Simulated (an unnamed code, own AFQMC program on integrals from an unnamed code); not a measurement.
# CuS (doublet): quantum Monte Carlo beside coupled cluster at distance Cu1–S2 = 6.964 Å, def2-SVP, part 2 of 2

unnamed code, Gaussian basis, and an in-house AFQMC program on its integrals; all values are calculated; def2-SVP, frozen cores. Earlier steps stand in the parts before.

## Step 9: Phaseless AFQMC, CISD trial on ROHF

It reads the integrals that the CCSD(T) run on this determinant wrote.

On the command line:

```sh
> afqmc ham --method phaseless --trial cisd --walkers 60 --populations 1 --least-time 40 --time-step 0.005 --steps-per-block 50 --equilibration-blocks 40 --max-blocks 300 --target-error 0.00098 --factor-cut 1e-05 --start spin_pure --seed 7961 --release-times 0.24,0.6,1.2,1.8,2.6 --release-step 0.04 --release-every 4 --taylor-order 6
```

Log:

```text
orbitals 35  electrons 9 8  factors 249 of 504
reference energy -2035.92598245 Eh
CCSD correlation -0.48157247 Eh in 38 cycles, weight of the determinant in the CISD state 0.1794
energy of the start -2036.407552 Eh
 block  time / (1/Eh)  mean weight  energy / Eh
     1     0.250  0.9953  -2036.394965
     2     0.500  1.0023  -2036.400175
     3     0.750  0.9972  -2036.402255
     4     1.000  0.9994  -2036.394704
     5     1.250  1.0018  -2036.416387
     6     1.500  0.9985  -2036.412102
     7     1.750  1.0001  -2036.416911
     8     2.000  0.9986  -2036.426364
     9     2.250  0.9983  -2036.433112
    10     2.500  0.9945  -2036.398343
    17     4.250  1.0002  -2036.452154
    25     6.250  0.9985  -2036.432738
    33     8.250  0.9986  -2036.461541
    41    10.250  1.0008  -2036.427937
    49    12.250  0.9961  -2036.439055
    57    14.250  0.9912  -2036.565483
    65    16.250  0.9988  -2036.319021
    73    18.250  1.0055  -2036.365995
    81    20.250  0.9969  -2036.348981
    89    22.250  1.0016  -2036.379678
    97    24.250  0.9976  -2036.397896
   105    26.250  1.0041  -2036.386403
   113    28.250  1.0063  -2036.366780
   121    30.250  0.9939  -2036.455978
   129    32.250  1.0038  -2036.311902
   137    34.250  1.0018  -2036.437001
   145    36.250  1.0007  -2036.461590
   153    38.250  0.9965  -2036.229572
   161    40.250  1.0052  -2036.784895
   169    42.250  1.0032  -2036.372831
   177    44.250  1.0005  -2036.440432
   185    46.250  0.9997  -2036.413962
   193    48.250  1.0019  -2036.339740
   201    50.250  0.9989  -2036.360048
   209    52.250  0.9977  -2036.396027
   217    54.250  0.9930  -2036.190618
   225    56.250  1.0045  -2036.567951
   233    58.250  0.9983  -2036.407020
   241    60.250  1.0012  -2036.356511
   249    62.250  1.0015  -2036.464835
   257    64.250  0.9953  -2036.348985
   265    66.250  0.9966  -2036.467513
   273    68.250  1.0035  -2036.456582
   281    70.250  0.9986  -2036.363854
   289    72.250  0.9962  -2036.319722
   297    74.250  1.0003  -2036.500314
   305    76.250  0.9993  -2036.359290
   313    78.250  0.9987  -2036.502739
   321    80.250  1.0055  -2036.493957
   329    82.250  0.9982  -2036.431913
   337    84.250  1.0018  -2036.451981
blocks merged  error / Eh  count
     1  0.006257  300
     2  0.006419  150
     4  0.006909  75
     8  0.007518  37
    16  0.007083  18
    32  0.007199  9
released: time / (1/Eh)  energy / Eh  error  mean overlap
  0.24  -2036.396708  0.016526  0.9857
  0.60  -2036.361747  0.020749  0.9731
  1.20  -2036.409074  0.030315  0.9444
  1.80  -2036.441745  0.047773  0.9076
  2.60  -2036.439723  0.067846  0.8768
energy -2036.428184 +/- 0.007518 Eh
```

Hardware: 1 thread of AMD EPYC 9R45 (Zen 5), shared host.

Energy -55414.0339 ± 0.2046 eV. The run doesn't count as converged. Caveats: constraint bias not in the error; error above the target; other roots.

## Step 10: CCSD(T) on UHF

The input, in.yaml:

```yaml
crystal:
  periodic: [false, false, false]
  atoms:
    - {symbol: Cu, position_ang: [0.000000, 0.000000, 0.000000]}
    - {symbol: S, position_ang: [0.000000, 0.000000, 6.964000]}
basis:
  gaussian: {orbitals: def2-SVP}
magnetization: {spin_polarized: true, initial_magnetization: 1}
correlation: {method: ccsd_t, electrons: outside_noble_gas, hamiltonian_folder: ham}
```

On the command line:

```sh
> dft run in.yaml --threads 1 --pin off --events-out ev --progress --plain --max-ram 1382MiB
```

Log (excerpt; [...] marks lines left out):

```text
Functional definition: HF
  name "HF"
  cite "Fock, Z. Phys. 61, 126 (1930) doi:10.1007/BF01340294"
  parent pbe
[...]
504 factors; integrals over basis functions are off by at most 1.1e-4 eV
[...]
mean field -55403.87897550 eV, -2036.0549982515 hartree, gradient 1.8e-11 eV, S^2 1.756904; 40 other end points of the search recorded, 0 dependent functions left out
determinant -55403.87897550 eV, -2036.0549982515 hartree, with singles and doubles -55413.46254122 eV, -2036.4071877959 hartree
determinant -55403.87864669 eV, -2036.0549861683 hartree, with singles and doubles -55413.46216716 eV, -2036.4071740495 hartree
determinant -55403.61804329 eV, -2036.0454091700 hartree, with singles and doubles -55412.10193656 eV, -2036.3571864970 hartree
determinant -55403.61802632 eV, -2036.0454085461 hartree, with singles and doubles -55412.10188922 eV, -2036.3571847570 hartree
[...]
determinant -55403.87864669 eV, -2036.0549861683 hartree, with singles and doubles -55413.46177863 eV, -2036.4071597711 hartree
determinant -55403.34086231 eV, -2036.0352229567 hartree, with singles and doubles -55412.98300160 eV, -2036.3895650397 hartree
determinant -55403.34058959 eV, -2036.0352129342 hartree, with singles and doubles -55412.98265273 eV, -2036.3895522190 hartree
determinant -55403.34043885 eV, -2036.0352073949 hartree, with singles and doubles -55412.98255883 eV, -2036.3895487684 hartree
14 core orbitals not correlated: weight in the atoms' cores, before any rotation towards them, 1.000 or more for the frozen orbitals, at most 0.000 for the correlated occupied ones
reference -55403.87897550 eV, -2036.0549982515 hartree; 9, 8 occupied and 26, 27 virtual orbitals, 504 factors
second order -9.92543777 eV of doubles, -0.00000000 eV of singles
cycle   1  -9.58318930 eV  change    1.6e-5 eV  update   5.9e-6
perturbative correction -0.34307511 eV, -0.0126077777 hartree
Total energy: -55413.80523990 eV, -2036.4197817402 hartree
```

Wall time 20 s (1 thread of AMD EPYC 9R45 (Zen 5), shared host).

From the report: ⟨S²⟩ of the determinant 1.757 (pure doublet: 0.75); correlation -9.9263 eV; T1 0.010; largest double amplitude 0.05. The determinant is far from a pure spin state, so its energy mixes those of several spin states (harmless only where they are near-degenerate, as at dissociation).

This run also writes the integrals to the folder ham.

## Step 11: Phaseless AFQMC, CISD trial on UHF

It reads the integrals that the CCSD(T) run on this determinant wrote.

On the command line:

```sh
> afqmc ham --method phaseless --trial cisd --walkers 60 --populations 1 --least-time 40 --time-step 0.005 --steps-per-block 50 --equilibration-blocks 40 --max-blocks 300 --target-error 0.00098 --factor-cut 1e-05 --start spin_pure --seed 7961 --release-times 0.24,0.6,1.2,1.8,2.6 --release-step 0.04 --release-every 4 --taylor-order 6
```

Log:

```text
orbitals 35  electrons 9 8  factors 249 of 504
reference energy -2036.05499825 Eh
CCSD correlation -0.35217570 Eh in 12 cycles, weight of the determinant in the CISD state 0.9068
energy of the start -2036.406868 Eh
 block  time / (1/Eh)  mean weight  energy / Eh
     1     0.250  0.9964  -2036.405981
     2     0.500  1.0014  -2036.410421
     3     0.750  0.9979  -2036.419759
     4     1.000  0.9993  -2036.410300
     5     1.250  1.0008  -2036.420739
     6     1.500  0.9993  -2036.410109
     7     1.750  0.9995  -2036.415465
     8     2.000  0.9991  -2036.417541
     9     2.250  0.9996  -2036.414811
    10     2.500  0.9997  -2036.414514
    11     2.750  0.9986  -2036.424453
    16     4.000  0.9971  -2036.419678
    21     5.250  0.9988  -2036.425085
    26     6.500  0.9975  -2036.422180
    31     7.750  0.9981  -2036.414989
    36     9.000  1.0043  -2036.423350
    41    10.250  0.9991  -2036.420416
    46    11.500  0.9972  -2036.415870
    51    12.750  0.9965  -2036.418252
    56    14.000  1.0001  -2036.417349
    61    15.250  0.9955  -2036.411790
    66    16.500  0.9989  -2036.407400
    71    17.750  0.9994  -2036.426189
    76    19.000  1.0032  -2036.421942
    81    20.250  0.9993  -2036.403843
    86    21.500  1.0025  -2036.411708
    91    22.750  1.0014  -2036.412165
    96    24.000  1.0031  -2036.450695
   101    25.250  0.9954  -2036.405577
   106    26.500  1.0016  -2036.416131
   111    27.750  0.9985  -2036.427553
   116    29.000  0.9999  -2036.418217
   121    30.250  0.9951  -2036.412298
   126    31.500  1.0003  -2036.415983
   131    32.750  0.9936  -2036.420707
   136    34.000  0.9921  -2036.421188
   141    35.250  1.0013  -2036.416040
   146    36.500  1.0034  -2036.410381
   151    37.750  1.0018  -2036.407842
   156    39.000  1.0002  -2036.408269
   161    40.250  1.0041  -2036.430089
   166    41.500  1.0005  -2036.410770
   171    42.750  1.0000  -2036.412506
   176    44.000  0.9980  -2036.410872
   181    45.250  0.9987  -2036.413540
   186    46.500  0.9996  -2036.415739
   191    47.750  1.0047  -2036.411602
   196    49.000  1.0005  -2036.438445
blocks merged  error / Eh  count
     1  0.000653  160
     2  0.000751  80
     4  0.000711  40
     8  0.000633  20
    16  0.000452  10
released: time / (1/Eh)  energy / Eh  error  mean overlap
  0.24  -2036.415634  0.001172  1.0158
  0.60  -2036.417723  0.001401  1.0329
  1.20  -2036.417541  0.003698  1.0407
  1.80  -2036.414115  0.007206  1.0443
  2.60  -2036.428252  0.019321  1.0240
energy -2036.415530 +/- 0.000711 Eh
```

Hardware: 1 thread of AMD EPYC 9R45 (Zen 5), shared host.

Energy -55413.6895 ± 0.0193 eV. Caveats: constraint bias not in the error.

## Step 12: AFQMC on the ladder

On the UHF determinant, counted from CCSD(T) (a yardstick, not exact):

```
                                              level  energy (eV)  from CCSD(T) (meV)  statistical error (meV)
                                                 HF  -55403.8790             +9926.3                                  
                                                MP2  -55413.8044                +0.8                                  
                                               CCSD  -55413.4622              +343.1                                  
                                            CCSD(T)  -55413.8052                 0.0                                  
Phaseless AFQMC, CISD trial, step 0.005, 60 walkers  -55413.6895              +115.7                     19.3
```

The functionals' totals stand on their own zeros and serve differences with other points: PBE -55450.782 eV; r2SCAN -55461.093 eV; PBE0 -55452.095 eV; B3LYP -55464.343 eV; wB97M-V -55459.351 eV; B2PLYP -55449.788 eV.

## Step 13: What came out

What follows sums up all 2 parts.

| quantity | value |
| --- | --- |
| Phaseless AFQMC, CISD trial on UHF from CCSD(T) | +115.7 ± 19.3 meV |

**Reading.** On UHF the phaseless walk with the CISD trial lies +115.7 meV from CCSD(T), 6 times its error bar. Error bars are statistical and leave out the constraint, the time step and what remains of the start.
